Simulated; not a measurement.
# Cu: convergence with the PAW cutoff, part 2 of 2

How much do the results for Cu depend on the PAW cutoff?

DFT PBE; a database cell (COD). The steps go on from the part before.

## Step 4: With PAW files, cutoff 300 eV

The input, input.yaml:

```yaml
crystal:
  lattice:
    - [0.0, 1.8075, 1.8075]
    - [1.8075, 0.0, 1.8075]
    - [1.8075, 1.8075, 0.0]
  atoms:
    - { symbol: Cu, position: [0.0, 0.0, 0.0] }
kpoints:
  mp_grid: { grid: [17, 17, 17] }
scf:
  occupations: { method: fermi_dirac, width: 0.03 }
hamiltonian:
  xc: pbe
  pseudopotentials: { kind: paw }
output:
  forces: true
  stress: true
  eigenvalues: true
  efg: { contact_densities: true }
basis:
  ecutwfc: 300
```

What it wrote:

```text
Warning: basis.ecutwfc = 300 eV is below the records' recommended 420 eV, and the density's cutoff is lower with it unless basis.ecutrho_ratio is high enough to keep the records' density cutoff: compare with a run at a higher cutoff
Engine: dft
Pseudopotentials: kind: paw
Pseudopotential: Cu, paw, valence charge 19, recommended cutoff 420 eV (normal)
Functional definition: PBE
  parameter kappa = 0.804
  parameter beta = 0.06672455060314922
  exchange = pbe_x(kappa = kappa, mu = beta*pi^2/3)
  correlation = pbe_c(beta = beta)
Crystal: 1 atoms, lattice volume = 11.810 Å³
Basis set: ecut = 300 eV, 137 PW (Γ), exchange–correlation on 30×30×30 points (8 copies of the dense FFT grid, shifted against one another)
Bands: 14, of which v1, the nominal top of the filled ones, is band 10 counted from 1 (9 counted from 0)
Symmetry: 48 space group operations
Space group: Fm-3m (ITA 225), of the structure as read, at distance tolerance 2.3e-5 Å
k-points: 165 of 4913
Non-local potential: Cu, projectors of the file, l = 0: 3, l = 1: 2, l = 2: 3, l = 3: 1
PAW form: soft (Blöchl's): semilocal exchange-correlation on the pseudo side does not see the compensation charge
PAW one-centre angular grid: Cu, 590 points (default); XC on 64 Gauss nodes
Initial density: superposition of atomic densities (neutral atoms: chi_scale 0, normalization atom), corrected by the library's trained network
Initial wavefunctions: pseudopotential atomic-orbital guess
Functional: x = pbe(κ = 0.804, μ = 0.2195149727645171), c = pbe(β = 0.06672455060314922)
SCF iter   1: F=—  HF=-6624.916804 eV  |F-HF|=—  |Δ(HF+E_count)|=         —  Δρ=5.83e-3  dr2=1.08e-3  ethr=1.77e-3  ⟨swp⟩=5.3  Hψ=11161  notcnv=0
preconditioner: auto → none  [insulator: Δε(μ)=0.171 eV  Ē_g=17.065 eV  σ=0.030 eV  W_gap=0.69  n_scr=0 (ndim 8)  ℏωp=35.8 eV  f_vac=0.000  D(μ)=0.26/eV (n_scr^D=0)  ε∞_Penn≈5.4]
SCF iter   2: F=—  HF=-6624.905321 eV  |F-HF|=—  |Δ(HF+E_count)|=   1.15e-2  Δρ=1.04e-2  dr2=7.06e-3  ethr=5.71e-6  ⟨swp⟩=2.0  Hψ=5885  notcnv=0  defer=55
SCF iter   3: F=—  HF=-6624.904244 eV  |F-HF|=—  |Δ(HF+E_count)|=   1.08e-3  Δρ=8.76e-4  dr2=4.88e-5  ethr=5.71e-6  ⟨swp⟩=2.0  Hψ=3850  notcnv=0  defer=55
SCF iter   4: F=—  HF=-6624.904132 eV  |F-HF|=—  |Δ(HF+E_count)|=   1.12e-4  Δρ=1.46e-4  dr2=1.62e-6  ethr=2.57e-7  ⟨swp⟩=2.0  Hψ=3839  notcnv=0  defer=55
iter 5 did not close the SCF: its close was put off for the readings that it lacked (scf_convergence_deferred on its scf_iter line)
SCF iter   5: F=-6624.904131 eV  HF=-6624.904131 eV  |F-HF|=2.57e-9  |Δ(HF+E_count)|=   1.08e-6  Δρ=5.59e-6  dr2=1.67e-9  ethr=8.52e-9  ⟨swp⟩=2.0  Hψ=3118  notcnv=0  defer=55
SCF iter   6: F=-6624.904131 eV  HF=-6624.904131 eV  |F-HF|=2.73e-12  |Δ(HF+E_count)|=  1.45e-10  Δρ=4.10e-7  dr2=5.52e-12  ethr=8.78e-12  ⟨swp⟩=2.8  Hψ=7321  notcnv=0
SCF 1 converged in 6 iterations: F = -6624.904131 eV  dr2 = 5.52e-12
SCF converged after 6 iterations
Free energy (F): -6624.904131 eV
Harris-Foulkes:  -6624.904131 eV  (|F-HF|=2.73e-12)
Internal energy: -6624.903263 eV  (E = F + TS)
E sigma→0 (E₀):  -6624.903697 eV
Entropy (-TS):   -0.000868 eV (-0.868 meV/atom)
Fermi energy:    16.794950 eV
--- Per-component energies (eV) ---
  E_band       = -362.207430
  E_kinetic    = 299.858000
  E_local      = -4059.448129  (includes V_loc(G=0)·N_el)
  E_nonlocal   = 401.787542
  E_hartree    = 1791.972348
  E_xc         = -89.237667
  E_vxc        = -115.147762  (∫ρ·V_xc dr)
  E_paw        = -1673.377525  (= ΣΔE_a)
  E_vpaw       = -473.197615  (= ΣTr[D̂ρ^β])
  E_aug_tail   = -0.004136  (compensation charges beyond the density's cutoff)
  E_ewald      = -3296.453696
  E_smearing   = -0.000868  (= −TS)
  E_closure    = 0.000000  (closes the sum)
  Σ components = -6624.904131   (vs F -6624.904131, Δ=0.00e0)
--- Forces (eV/Å), atoms counted from 1 ---
  atom   1  Cu    -0.00000000     0.00000000    -0.00000000
  max |Σ_I F_I| component: 6.16e-32 eV/Å
--- Stress (GPa, compression-positive) ---
        3.940594       0.000000       0.000000
        0.000000       3.940594       0.000000
       -0.000000      -0.000000       3.940594
  P = ⅓ Tr σ = 3.9406 GPa (39.406 kbar)
--- PAW observables at the nuclei: V_zz in 10²¹ V/m², potentials from the cell's mean, atoms counted from 1 ---
  atom   1  Cu V_zz =    -0.000000   η = 0.0000   by run symmetry: forbidden
            electrostatic potential = -3760.722997 V   contact ρ = 147561.353933 e/Å³
--- Band table (eV; the first three rows and the last of 165) ---
  k-point 0: bands = ["-96.0080", "-53.3109", "-53.3109", "-53.3109", "7.3403", "13.6296", "13.6296", "13.6296", "14.4866", "14.4866", "39.3517", "41.9281", "41.9281", "41.9281"]
  k-point 1: bands = ["-96.0073", "-53.3154", "-53.3110", "-53.3110", "7.4662", "13.5970", "13.6539", "13.6539", "14.4783", "14.4783", "38.5935", "40.5101", "41.5335", "41.5335"]
  k-point 2: bands = ["-96.0113", "-53.3305", "-53.3160", "-53.3160", "7.8378", "13.5227", "13.7117", "13.7117", "14.4253", "14.4253", "35.8923", "39.9764", "40.8074", "40.8074"]
  k-point 164: bands = ["-95.9955", "-53.3875", "-53.3814", "-53.3574", "12.5252", "13.0193", "13.2121", "14.4158", "15.1635", "21.9874", "23.3888", "25.3855", "25.8040", "44.1502"]
```

It took 1.7 s on 1 thread, shared host.

This run gives: pressure 3.94 GPa; no gap.

## Step 5: With PAW files, cutoff 350 eV

input.yaml, as its differences from that of step 4:

```diff
@@ -20,2 +20,2 @@
 basis:
-  ecutwfc: 300
+  ecutwfc: 350
```

What it wrote:

```text
Warning: basis.ecutwfc = 350 eV is below the records' recommended 420 eV, and the density's cutoff is lower with it unless basis.ecutrho_ratio is high enough to keep the records' density cutoff: compare with a run at a higher cutoff
[... 8 set-up lines as earlier in the session ...]
Crystal: 1 atoms, lattice volume = 11.810 Å³
Basis set: ecut = 350 eV, 169 PW (Γ), exchange–correlation on 32×32×32 points (8 copies of the dense FFT grid, shifted against one another)
Bands: 14, of which v1, the nominal top of the filled ones, is band 10 counted from 1 (9 counted from 0)
[... 2 set-up lines as earlier in the session ...]
k-points: 165 of 4913
[... 6 set-up lines as earlier in the session ...]
SCF iter   1: F=—  HF=-6625.160419 eV  |F-HF|=—  |Δ(HF+E_count)|=         —  Δρ=8.43e-4  dr2=1.90e-5  ethr=1.77e-3  ⟨swp⟩=5.6  Hψ=11663  notcnv=0
preconditioner: auto → none  [insulator: Δε(μ)=0.160 eV  Ē_g=17.042 eV  σ=0.030 eV  W_gap=0.65  n_scr=0 (ndim 8)  ℏωp=35.8 eV  f_vac=0.000  D(μ)=0.26/eV (n_scr^D=0)  ε∞_Penn≈5.4]
SCF iter   2: F=—  HF=-6625.160349 eV  |F-HF|=—  |Δ(HF+E_count)|=   6.95e-5  Δρ=1.67e-3  dr2=1.51e-4  ethr=9.99e-8  ⟨swp⟩=3.2  Hψ=6040  notcnv=0
SCF iter   3: F=—  HF=-6625.160344 eV  |F-HF|=—  |Δ(HF+E_count)|=   5.48e-6  Δρ=1.92e-4  dr2=2.22e-6  ethr=9.99e-8  ⟨swp⟩=2.0  Hψ=3173  notcnv=0
iter 4 did not close the SCF: its close was put off for the readings that it lacked (scf_convergence_deferred on its scf_iter line)
SCF iter   4: F=-6625.160343 eV  HF=-6625.160343 eV  |F-HF|=2.99e-8  |Δ(HF+E_count)|=   4.32e-7  Δρ=3.30e-5  dr2=7.28e-8  ethr=1.17e-8  ⟨swp⟩=2.0  Hψ=3835  notcnv=0
iter 5 did not close the SCF: its close was put off for the readings that it lacked (scf_convergence_deferred on its scf_iter line)
SCF iter   5: F=-6625.160343 eV  HF=-6625.160343 eV  |F-HF|=3.76e-9  |Δ(HF+E_count)|=   3.74e-8  Δρ=2.61e-6  dr2=4.52e-10  ethr=3.83e-10  ⟨swp⟩=2.0  Hψ=3174  notcnv=0
SCF iter   6: F=-6625.160343 eV  HF=-6625.160343 eV  |F-HF|=5.46e-11  |Δ(HF+E_count)|=  8.61e-10  Δρ=3.28e-7  dr2=6.88e-12  ethr=2.38e-12  ⟨swp⟩=1.8  Hψ=7471  notcnv=0
SCF 1 converged in 6 iterations: F = -6625.160343 eV  dr2 = 6.88e-12
SCF converged after 6 iterations
Free energy (F): -6625.160343 eV
Harris-Foulkes:  -6625.160343 eV  (|F-HF|=5.46e-11)
Internal energy: -6625.159487 eV  (E = F + TS)
E sigma→0 (E₀):  -6625.159915 eV
Entropy (-TS):   -0.000856 eV (-0.856 meV/atom)
Fermi energy:    16.853000 eV
--- Per-component energies (eV) ---
  E_band       = -359.780322
  E_kinetic    = 299.793056
  E_local      = -4051.378402  (includes V_loc(G=0)·N_el)
  E_nonlocal   = 391.352921
  E_hartree    = 1785.201480
  E_xc         = -89.539429
  E_vxc        = -115.550000  (∫ρ·V_xc dr)
  E_paw        = -1664.136609  (= ΣΔE_a)
  E_vpaw       = -454.401834  (= ΣTr[D̂ρ^β])
  E_aug_tail   = 0.001192  (compensation charges beyond the density's cutoff)
  E_ewald      = -3296.453696
  E_smearing   = -0.000856  (= −TS)
  E_closure    = 0.000000  (closes the sum)
  Σ components = -6625.160343   (vs F -6625.160343, Δ=0.00e0)
--- Forces (eV/Å), atoms counted from 1 ---
  atom   1  Cu    -0.00000000     0.00000000    -0.00000000
  max |Σ_I F_I| component: 5.34e-32 eV/Å
--- Stress (GPa, compression-positive) ---
        1.765412       0.000000       0.000000
        0.000000       1.765412      -0.000000
        0.000000       0.000000       1.765412
  P = ⅓ Tr σ = 1.7654 GPa (17.654 kbar)
--- PAW observables at the nuclei: V_zz in 10²¹ V/m², potentials from the cell's mean, atoms counted from 1 ---
  atom   1  Cu V_zz =    +0.000000   η = 0.0000   by run symmetry: forbidden
            electrostatic potential = -3761.675601 V   contact ρ = 147561.842997 e/Å³
--- Band table (eV; the first three rows and the last of 165) ---
  k-point 0: bands = ["-95.8381", "-53.1480", "-53.1480", "-53.1480", "7.3532", "13.7439", "13.7439", "13.7439", "14.5755", "14.5755", "39.3696", "41.8863", "41.8863", "41.8863"]
  k-point 1: bands = ["-95.8376", "-53.1517", "-53.1486", "-53.1486", "7.4795", "13.7169", "13.7682", "13.7682", "14.5660", "14.5660", "38.6020", "40.4975", "41.4909", "41.4909"]
  k-point 2: bands = ["-95.8363", "-53.1621", "-53.1502", "-53.1502", "7.8536", "13.6441", "13.8295", "13.8295", "14.5478", "14.5478", "35.9134", "39.9912", "40.7818", "40.7818"]
  k-point 164: bands = ["-95.8200", "-53.2228", "-53.2163", "-53.1888", "12.6220", "13.1265", "13.3190", "14.5431", "15.2796", "22.0160", "23.4165", "25.4139", "25.8123", "44.1271"]
```

Wall time 1.9 s (1 thread, shared host).

Result: pressure 1.77 GPa; no gap.

## Step 6: With PAW files, cutoff 800 eV

input.yaml, as its differences from that of step 5:

```diff
@@ -20,2 +20,2 @@
 basis:
-  ecutwfc: 350
+  ecutwfc: 800
```

What it wrote:

```text
[... 8 set-up lines as earlier in the session ...]
Crystal: 1 atoms, lattice volume = 11.810 Å³
Basis set: ecut = 800 eV, 609 PW (Γ), exchange–correlation on 48×48×48 points (8 copies of the dense FFT grid, shifted against one another)
Bands: 14, of which v1, the nominal top of the filled ones, is band 10 counted from 1 (9 counted from 0)
[... 2 set-up lines as earlier in the session ...]
k-points: 165 of 4913
[... 6 set-up lines as earlier in the session ...]
SCF iter   1: F=—  HF=-6625.176215 eV  |F-HF|=—  |Δ(HF+E_count)|=         —  Δρ=8.69e-4  dr2=1.67e-5  ethr=1.77e-3  ⟨swp⟩=5.3  Hψ=11902  notcnv=0
preconditioner: auto → none  [insulator: Δε(μ)=0.160 eV  Ē_g=17.028 eV  σ=0.030 eV  W_gap=0.65  n_scr=0 (ndim 8)  ℏωp=35.8 eV  f_vac=0.000  D(μ)=0.26/eV (n_scr^D=0)  ε∞_Penn≈5.4]
SCF iter   2: F=—  HF=-6625.176287 eV  |F-HF|=—  |Δ(HF+E_count)|=   7.17e-5  Δρ=7.21e-4  dr2=2.54e-5  ethr=8.82e-8  ⟨swp⟩=3.1  Hψ=5885  notcnv=0
SCF iter   3: F=—  HF=-6625.176296 eV  |F-HF|=—  |Δ(HF+E_count)|=   9.41e-6  Δρ=1.81e-4  dr2=1.34e-6  ethr=8.82e-8  ⟨swp⟩=2.6  Hψ=3009  notcnv=0
iter 4 did not close the SCF: its close was put off for the readings that it lacked (scf_convergence_deferred on its scf_iter line)
SCF iter   4: F=-6625.176297 eV  HF=-6625.176296 eV  |F-HF|=3.67e-8  |Δ(HF+E_count)|=   4.95e-7  Δρ=3.09e-5  dr2=3.68e-8  ethr=7.07e-9  ⟨swp⟩=2.5  Hψ=3635  notcnv=0
iter 5 did not close the SCF: its close was put off for the readings that it lacked (scf_convergence_deferred on its scf_iter line)
SCF iter   5: F=-6625.176297 eV  HF=-6625.176297 eV  |F-HF|=8.82e-11  |Δ(HF+E_count)|=   4.76e-8  Δρ=1.59e-6  dr2=1.53e-10  ethr=1.94e-10  ⟨swp⟩=2.0  Hψ=3173  notcnv=0
SCF iter   6: F=-6625.176297 eV  HF=-6625.176297 eV  |F-HF|=9.09e-13  |Δ(HF+E_count)|=  4.64e-11  Δρ=1.96e-7  dr2=1.01e-12  ethr=1.00e-12  ⟨swp⟩=1.7  Hψ=6818  notcnv=0
SCF 1 converged in 6 iterations: F = -6625.176297 eV  dr2 = 1.01e-12
SCF converged after 6 iterations
Free energy (F): -6625.176297 eV
Harris-Foulkes:  -6625.176297 eV  (|F-HF|=9.09e-13)
Internal energy: -6625.175438 eV  (E = F + TS)
E sigma→0 (E₀):  -6625.175867 eV
Entropy (-TS):   -0.000858 eV (-0.858 meV/atom)
Fermi energy:    16.857437 eV
--- Per-component energies (eV) ---
  E_band       = -359.593807
  E_kinetic    = 299.826344
  E_local      = -4050.606450  (includes V_loc(G=0)·N_el)
  E_nonlocal   = 390.371623
  E_hartree    = 1784.534647
  E_xc         = -89.568750
  E_vxc        = -115.589377  (∫ρ·V_xc dr)
  E_paw        = -1663.279230  (= ΣΔE_a)
  E_vpaw       = -452.665272  (= ΣTr[D̂ρ^β])
  E_aug_tail   = 0.000075  (compensation charges beyond the density's cutoff)
  E_ewald      = -3296.453696
  E_smearing   = -0.000858  (= −TS)
  E_closure    = 0.000000  (closes the sum)
  Σ components = -6625.176297   (vs F -6625.176297, Δ=0.00e0)
--- Forces (eV/Å), atoms counted from 1 ---
  atom   1  Cu    -0.00000000     0.00000000    -0.00000000
  max |Σ_I F_I| component: 4.11e-32 eV/Å
--- Stress (GPa, compression-positive) ---
        1.491773       0.000000       0.000000
        0.000000       1.491773      -0.000000
        0.000000       0.000000       1.491773
  P = ⅓ Tr σ = 1.4918 GPa (14.918 kbar)
--- PAW observables at the nuclei: V_zz in 10²¹ V/m², potentials from the cell's mean, atoms counted from 1 ---
  atom   1  Cu V_zz =    -0.000000   η = 0.0000   by run symmetry: forbidden
            electrostatic potential = -3761.774041 V   contact ρ = 147561.971932 e/Å³
--- Band table (eV; the first three rows and the last of 165) ---
  k-point 0: bands = ["-95.8244", "-53.1357", "-53.1357", "-53.1357", "7.3544", "13.7533", "13.7533", "13.7533", "14.5859", "14.5859", "39.3702", "41.8697", "41.8697", "41.8697"]
  k-point 1: bands = ["-95.8239", "-53.1393", "-53.1362", "-53.1362", "7.4807", "13.7262", "13.7776", "13.7776", "14.5763", "14.5763", "38.5915", "40.4844", "41.4686", "41.4686"]
  k-point 2: bands = ["-95.8226", "-53.1497", "-53.1378", "-53.1378", "7.8548", "13.6534", "13.8390", "13.8390", "14.5581", "14.5581", "35.8971", "39.9894", "40.7578", "40.7578"]
  k-point 164: bands = ["-95.8063", "-53.2106", "-53.2041", "-53.1765", "12.6291", "13.1341", "13.3266", "14.5514", "15.2877", "22.0139", "23.4141", "25.4103", "25.8112", "44.1004"]
```

Wall time 3.2 s (1 thread, shared host).

Result: pressure 1.49 GPa; no gap.

## Step 7: The sweep in one table

| cutoff (eV) | energy from the last row (meV/atom) | pressure (GPa) | SCF cycles, all passes | time |
| --- | --- | --- | --- | --- |
| 150 | 90450.33 | 175.11 | 10 | 1.6 s |
| 200 | 15361.64 | -18.96 | 8 | 1.7 s |
| 300 | 272.17 | 3.94 | 6 | 1.7 s |
| 350 | 15.95 | 1.77 | 6 | 1.9 s |
| 800 | 0.00 | 1.49 | 6 | 3.2 s |

Energies are those extrapolated to zero smearing.

## Step 8: Summary of results

This closing draws on all 2 parts.

```
                             quantity                       value
energy error of the loosest run (PAW)            90450.3 meV/atom
               within 1 meV/atom from  no run before the tightest
    pressure, lowest to highest (PAW)        -18.96 to 175.11 GPa
```

In words: At the loosest setting in the table the energy misses the tightest run by 90450.3 meV/atom; even the run before the tightest is more than 1 meV/atom away, so the sweep hasn't shown convergence. The energy falls at every step, as a growing basis should make it. The pressure spans 194.07 GPa (PAW).
